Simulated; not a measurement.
# Rb2AgSbF6: bonding charge in real space, part 2 of 2

For Rb2AgSbF6 at its listed geometry, this session asks how the density differs from that of free atoms, which states sit where, how the density follows a moved atom, where a hole goes and where an added electron goes.

DFT r2SCAN, scalar-relativistic, plane waves, PAW.

### Step 6. Removing 0.5 electron a cell

A uniform background keeps the cell neutral, and the atoms stay fixed.

Contents of input.yaml:

```yaml
crystal:
  lattice:
    - [0.0, 4.654876, 4.654876]
    - [4.654876, 0.0, 4.654876]
    - [4.654876, 4.654876, 0.0]
  atoms:
    - { symbol: Rb, position: [0.75, 0.75, 0.75] }
    - { symbol: Rb, position: [0.25, 0.25, 0.25] }
    - { symbol: Ag, position: [0.0, 0.0, 0.0] }
    - { symbol: Sb, position: [0.5, 0.5, 0.5] }
    - { symbol: F, position: [0.736111, 0.736111, 0.263889] }
    - { symbol: F, position: [0.736111, 0.263889, 0.263889] }
    - { symbol: F, position: [0.263889, 0.263889, 0.736111] }
    - { symbol: F, position: [0.736111, 0.263889, 0.736111] }
    - { symbol: F, position: [0.263889, 0.736111, 0.263889] }
    - { symbol: F, position: [0.263889, 0.736111, 0.736111] }
total_charge: 0.5
basis:
  ecutwfc: 500
  fft_grid_basis: typed
kpoints:
  mp_grid: { grid: [6, 6, 6] }
hamiltonian:
  xc: r2scan
  pseudopotentials: { kind: paw }
scf:
  occupations: { method: gaussian, width: 0.05 }
output:
  forces: true
  stress: true
  eigenvalues: true
  bader: true
  write_density: true
  volumetric_format: npy
```

On the command line:

```sh
> dft run input.yaml --threads 2 --pin off --max-ram 4096MiB --backend cpu --events-out ev --progress --plain --runs-dir out
```

What it wrote, shortened:

```text
Warning: RAYON_NUM_THREADS=2 ignored (pool sized by the plan → 2); use --threads N
[...]
Pseudopotentials: kind: paw
Pseudopotential: Rb, paw, valence charge 9, recommended cutoff 500 eV (meta_gga), Rb.paw
Pseudopotential: Ag, paw, valence charge 19, recommended cutoff 500 eV (meta_gga), Ag.paw
Pseudopotential: Sb, paw, valence charge 15, recommended cutoff 500 eV (meta_gga), Sb.paw
Pseudopotential: F, paw, valence charge 7, recommended cutoff 500 eV (meta_gga), F.paw
Functional definition: r2SCAN
[...]
Crystal: 10 atoms, lattice volume = 201.723 Å³
Basis set: ecut = 500 eV, 5065 PW (Γ), exchange–correlation on 200×200×200 points (64 copies of the dense FFT grid, shifted against one another)
Bands: 57, of which v1, the nominal top of the filled ones, is band 47 counted from 1 (46 counted from 0)
Symmetry: 48 space group operations
[...]
  atom   4  Sb     0.00000000    -0.00000000     0.00000000
  atom   5  F      0.00000000     0.00000000    -0.39887821
  atom   6  F      0.39887821     0.00000000     0.00000000
  atom   7  F      0.00000000     0.00000000     0.39887821
  atom   8  F      0.00000000    -0.39887821    -0.00000000
[...]
--- Stress (GPa, compression-positive) ---
       -3.915291      -0.000000      -0.000000
        0.000000      -3.915291       0.000000
       -0.000000       0.000000      -3.915291
  P = ⅓ Tr σ = -3.9153 GPa (-39.153 kbar)
--- Band table (eV; the first three rows and the last of 16) ---
[...]
--- Bader charges: 10 sites ---
  site symbol  charge [e]  shift [e]
     0     Rb      0.9319     0.0000
     1     Rb      0.9319     0.0000
     2     Ag      0.8995     0.0006
     3     Sb      2.3626     0.0002
     4      F     -0.7710     0.0001
     5      F     -0.7710     0.0001
     6      F     -0.7710     0.0001
     7      F     -0.7710     0.0001
     8      F     -0.7710     0.0001
     9      F     -0.7710     0.0001
  estimated error of the sums over rays = 4.3e-4 e
```

It took 1.9 min on 2 threads of AMD EPYC (Zen 3), shared host; peak memory 1.1 GiB.

Change of density for each electron removed.

Density after less before, for each carrier, in a lattice plane of the grid's cell (edges 6.58 and 6.58 Å, at 0.250 of the third edge), which holds Rb and F.

Ten even steps from ' ' (-124.27 × 10⁻³ per Å³) to '@' (61.04 × 10⁻³ per Å³):
```
************************************************
************************************************
********++************************++++**********
******++==::@@%%****************%%##..==********
********++  ..##++**************++##..  ++******
************@@%%..++************++::**@@********
**************##++++**************++++##********
************************************************
************************************************
************************************************
************************************************
************************************************
********************************++--++**********
********************************%%++**%%********
**********************************%%..%%********
**********************************++....++******
************************************++++++******
************************************************
************************************************
************************************************
```
Columns run along the first of these edges and rows up along the second, over one cell in 24 and 20 even steps from the bottom left corner. Atoms in the plane (fractional): Rb at (0.25, 0.25), F at (0.74, 0.26), F at (0.26, 0.74), F at (0.74, 0.74).

**Where does the doped charge go?**

In space (atomic cells sized by Bader volumes, not orbital character) the change of density that the hole brings, screening included, divides as F about 55 %, Ag about 20 %, Sb about 15 % and Rb about 10 %; this need not match the band edge's orbital character.

### Step 7. Adding 0.5 electron a cell

A uniform background keeps the cell neutral, and the atoms stay fixed.

Contents of input.yaml:

```yaml
crystal:
  lattice:
    - [0.0, 4.654876, 4.654876]
    - [4.654876, 0.0, 4.654876]
    - [4.654876, 4.654876, 0.0]
  atoms:
    - { symbol: Rb, position: [0.75, 0.75, 0.75] }
    - { symbol: Rb, position: [0.25, 0.25, 0.25] }
    - { symbol: Ag, position: [0.0, 0.0, 0.0] }
    - { symbol: Sb, position: [0.5, 0.5, 0.5] }
    - { symbol: F, position: [0.736111, 0.736111, 0.263889] }
    - { symbol: F, position: [0.736111, 0.263889, 0.263889] }
    - { symbol: F, position: [0.263889, 0.263889, 0.736111] }
    - { symbol: F, position: [0.736111, 0.263889, 0.736111] }
    - { symbol: F, position: [0.263889, 0.736111, 0.263889] }
    - { symbol: F, position: [0.263889, 0.736111, 0.736111] }
total_charge: -0.5
basis:
  ecutwfc: 500
  fft_grid_basis: typed
kpoints:
  mp_grid: { grid: [6, 6, 6] }
hamiltonian:
  xc: r2scan
  pseudopotentials: { kind: paw }
scf:
  occupations: { method: gaussian, width: 0.05 }
output:
  forces: true
  stress: true
  eigenvalues: true
  bader: true
  write_density: true
  volumetric_format: npy
```

On the command line:

```sh
> dft run input.yaml --threads 2 --pin off --max-ram 4096MiB --backend cpu --events-out ev --progress --plain --runs-dir out
```

What it wrote, shortened:

```text
Warning: RAYON_NUM_THREADS=2 ignored (pool sized by the plan → 2); use --threads N
[...]
Pseudopotentials: kind: paw
Pseudopotential: Rb, paw, valence charge 9, recommended cutoff 500 eV (meta_gga), Rb.paw
Pseudopotential: Ag, paw, valence charge 19, recommended cutoff 500 eV (meta_gga), Ag.paw
Pseudopotential: Sb, paw, valence charge 15, recommended cutoff 500 eV (meta_gga), Sb.paw
Pseudopotential: F, paw, valence charge 7, recommended cutoff 500 eV (meta_gga), F.paw
Functional definition: r2SCAN
[...]
Crystal: 10 atoms, lattice volume = 201.723 Å³
Basis set: ecut = 500 eV, 5065 PW (Γ), exchange–correlation on 200×200×200 points (64 copies of the dense FFT grid, shifted against one another)
Bands: 58, of which v1, the nominal top of the filled ones, is band 47 counted from 1 (46 counted from 0)
Symmetry: 48 space group operations
[...]
  atom   4  Sb     0.00000000    -0.00000000    -0.00000000
  atom   5  F      0.00000000     0.00000000     0.05286412
  atom   6  F     -0.05286412     0.00000000    -0.00000000
  atom   7  F      0.00000000     0.00000000    -0.05286412
  atom   8  F     -0.00000000     0.05286412     0.00000000
[...]
--- Stress (GPa, compression-positive) ---
       -1.116954       0.000000       0.000000
       -0.000000      -1.116954       0.000000
        0.000000       0.000000      -1.116954
  P = ⅓ Tr σ = -1.1170 GPa (-11.170 kbar)
--- Band table (eV; the first three rows and the last of 16) ---
[...]
--- Bader charges: 10 sites ---
  site symbol  charge [e]  shift [e]
     0     Rb      0.8946     0.0000
     1     Rb      0.8946     0.0000
     2     Ag      0.6069     0.0005
     3     Sb      2.1086     0.0002
     4      F     -0.8341     0.0000
     5      F     -0.8341     0.0000
     6      F     -0.8341     0.0000
     7      F     -0.8341     0.0000
     8      F     -0.8341     0.0000
     9      F     -0.8341     0.0000
  estimated error of the sums over rays = 6.1e-4 e
```

Run time: 2 min. Hardware: 2 threads of AMD EPYC (Zen 3), shared host; peak memory 1.1 GiB.

Change of density for each electron added.

Density after less before, for each carrier, in a lattice plane of the grid's cell (edges 6.58 and 6.58 Å, at 0.250 of the third edge), which holds Rb and F.

Ten even steps from ' ' (-1.87 × 10⁻³ per Å³) to '@' (49.29 × 10⁻³ per Å³):
```
--::......                    ......::----====--
--::..                              ..::--======
--::..              ......              ..----==
--::..    --::      ........      ::--    ..::--
::::..    ++@@--..    ......    ..--@@++    ..::
::::....  ..::::::    ..::::..    ..::::..    ..
........              ..::::::..        ..    ..
..........            ..::----::::..          ..
  ........          ....::::----::::....        
                  ........::::::::::........    
                    ........................    
                      ......            ....    
      ..........                  ..            
      ..::....::..                ::::          
        ..........              ..--@@--..      
          ........          ..      ----        
....        ......        ........            ..
......          ..        ............    ......
::......                  ........::::::::::::::
::::......                  ......::::----------
```
Columns run along the first of these edges and rows up along the second, over one cell in 24 and 20 even steps from the bottom left corner. Atoms in the plane (fractional): Rb at (0.25, 0.25), F at (0.74, 0.26), F at (0.26, 0.74), F at (0.74, 0.74).

**Describe the change of density.**

- In space (atomic cells sized by Bader volumes, not orbital character) the change of density that the added electron brings, screening included, divides as F about 50 %, Ag about 20 %, Rb about 15 % and Sb about 10 %; this need not match the band edge's orbital character.

### Step 8. Results

This closing draws on all 2 parts.

| quantity | value |
| --- | --- |
| gap on the mesh | 2.57 eV |
| pressure | -2.1 GPa |
| Bader charges | Rb +0.92, Ag +0.78, Sb +2.23, F -0.81 e |
| the top of the valence band | F 2p (45 %), Ag 4d (30 %) and Sb 5s (25 %) |
| the bottom of the conduction band | Ag 5s (40 %), Sb 5p (30 %) and Rb 5s (10 %) |
| stiffness against the shift of F7 | 5.7 eV/Å² |

F–Sb (2.20 Å): Δρ is −0.01 e/Å³ at the midpoint: little charge gathers at the midpoint. Ag–F (2.46 Å): Δρ is −0.02 e/Å³ at the midpoint, so little bond charge builds up halfway. In space (atomic cells sized by Bader volumes, not orbital character) the change of density that the hole brings, screening included, divides as F about 55 %, Ag about 20 %, Sb about 15 % and Rb about 10 %; this need not match the band edge's orbital character. In space (atomic cells sized by Bader volumes, not orbital character) the change of density that the added electron brings, screening included, divides as F about 50 %, Ag about 20 %, Rb about 15 % and Sb about 10 %; this need not match the band edge's orbital character. These runs have no spin-orbit coupling; with Sb it would split and shift bands. The final runs have no spin polarisation, so no magnetic state was tried and one may lie lower.

The gaps are Kohn-Sham values of a semilocal functional, not quasiparticle or optical gaps. Such gaps usually fall short of the measured ones; spin-orbit coupling, left out here, narrows gaps with Sb, so the two errors partly cancel.
